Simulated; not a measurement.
This script for a check of forces and pressure against finite differences of Zn2CdN2 (distorted cell) with the program through its Python package holds a mistake.

The script, `zn2cdn2_fdcheck.py`:
```python
'''Do the forces of Zn2CdN2 match the slope of the free energy, distorted.'''

import logging
import sys

import dft as az
import numpy as np

logging.basicConfig(stream=sys.stdout, format='[%(levelname)s] %(message)s')
log = logging.getLogger('zn2cdn2')
log.setLevel(logging.INFO)

VECTORS = np.array([
    [3.48737, -0.00252, 0.04854],
    [-1.74586, 3.03883, -0.00383],
    [0.08552, 0.04159, 6.21028],
])
SITES = [
    ('Zn', (0.66437, 0.32778, 0.15461)),
    ('Zn', (0.33535, 0.66981, 0.85311)),
    ('Cd', (0.00245, 0.99361, 0.5006)),
    ('N', (0.66334, 0.33454, 0.76782)),
    ('N', (0.33277, 0.67382, 0.2314)),
]


def make_crystal(cell):
    crystal = az.Crystal(lattice=az.Lattice.of(cell))
    for symbol, position in SITES:
        crystal = crystal.atom(symbol, position)
    return crystal

def solve(crystal):
    return (
        crystal.calculation()
        .occupations('fixed')
        .functional('lda')
        .basis(540, xc_grid=2)
        .kpoints(4, 4, 2)
        .scf(tolerance=1e-09)
        .forces()
        .stress()
        .run(threads=1)
    ).report


centre = solve(make_crystal(VECTORS))
start = make_crystal(VECTORS)
# move one atom both ways along a Cartesian axis
log.info(f'force on atom 2 along x: analytic {centre["forces_ev_ang"][2][0]:.4f} eV/A')
for h in (0.004, 0.016):
    shift = np.eye(3)[0] * h @ np.linalg.inv(VECTORS)
    plus, minus = (solve(start.move(2, to=np.array(SITES[2][1]) + sign * shift))['lagrangian_ev'] for sign in (1, -1))
    log.info(f'  step {h} A: numerical {-(plus - minus) / (2 * h):.4f} eV/A')
# P = -dF/dV; the difference feels the change of the plane-wave count with the cell
volume = abs(np.linalg.det(VECTORS))
larger, smaller = (solve(make_crystal(VECTORS * (1 + sign * 0.005) ** (1 / 3)))['lagrangian_ev'] for sign in (1, -1))
numerical = -(larger - smaller) / (0.01 * volume) * 160.21766
log.info(f'pressure: analytic {np.trace(centre["stress_gpa"]) / 3:.3f}, numerical {numerical:.3f} GPa')
```

```console
$ python zn2cdn2_fdcheck.py
DeckWarning: output.stress: scf.convergence.dr2_threshold = 1e-9 eV is looser than the 5e-10 eV advised for a printed stress (1e-10 eV for each atom of the cell: 5). What an SCF threshold leaves in a stress goes as its square root, and in the free energy as [...]
RunWarning: iter 1: σ=0 fill of 27 bands saw a band overlap (occupied 10.7672 eV > unoccupied 10.5843 eV) — on an unconverged iterate often a transient of an unconverged empty band; one that stands at the close is told there (band_overlap_at_count); if the [...]
RunWarning: the bands overlap at the fill by count (27 filled at each k-point of a channel): the highest filled level, 10.593116 eV at k-index 1, stands 0.1821 eV over the lowest empty one, 10.411017 eV at k-index 0, so that a fill of the lowest levels lies [...]
[INFO] force on atom 2 along x: analytic 0.0122 eV/A
[INFO]   step 0.004 A: numerical 0.0122 eV/A
[INFO]   step 0.016 A: numerical 0.0122 eV/A
[INFO] pressure: analytic -14.519, numerical -14.516 GPa
```
(Warnings from the package without file and line, shortened, repeats left out.)

No error stopped it. What is wrong with the input all the same?

The fault: fixed occupations, though the bands overlap at this level of theory. The correction:

```diff
--- before
+++ after
@@ -35,3 +35,3 @@
         crystal.calculation()
-        .occupations('fixed')
+        .occupations('fermi_dirac', width=0.05)
         .functional('lda')
```

With that change:

`python zn2cdn2_fdcheck.py` gives:
```text
DeckWarning: output.stress: scf.convergence.dr2_threshold = 1e-9 eV is looser than the 5e-10 eV advised for a printed stress (1e-10 eV for each atom of the cell: 5). What an SCF threshold leaves in a stress goes as its square root, and in the free energy as [...]
[INFO] force on atom 2 along x: analytic 0.0085 eV/A
[INFO]   step 0.004 A: numerical 0.0085 eV/A
[INFO]   step 0.016 A: numerical 0.0085 eV/A
[INFO] pressure: analytic -14.593, numerical -14.591 GPa
```
(Warnings from the package without file and line, shortened.)

Notes:
- Total energies depend on the potentials; only differences at equal settings carry meaning. A total without «per atom» is that of the whole cell that was run.
- For a metal this mesh is far too coarse, so the numbers only illustrate the procedure.
- Pressure is positive in compression.
- The cell is a database structure, distorted on purpose.
- The central difference errs as the square of the step, so the shorter step is the fairer test; what remains comes from the finite grid and the SCF threshold.
- Hardware and time: 44 s on 1 thread of Arm Neoverse V2 (shared host), peak memory 0.41 GiB.
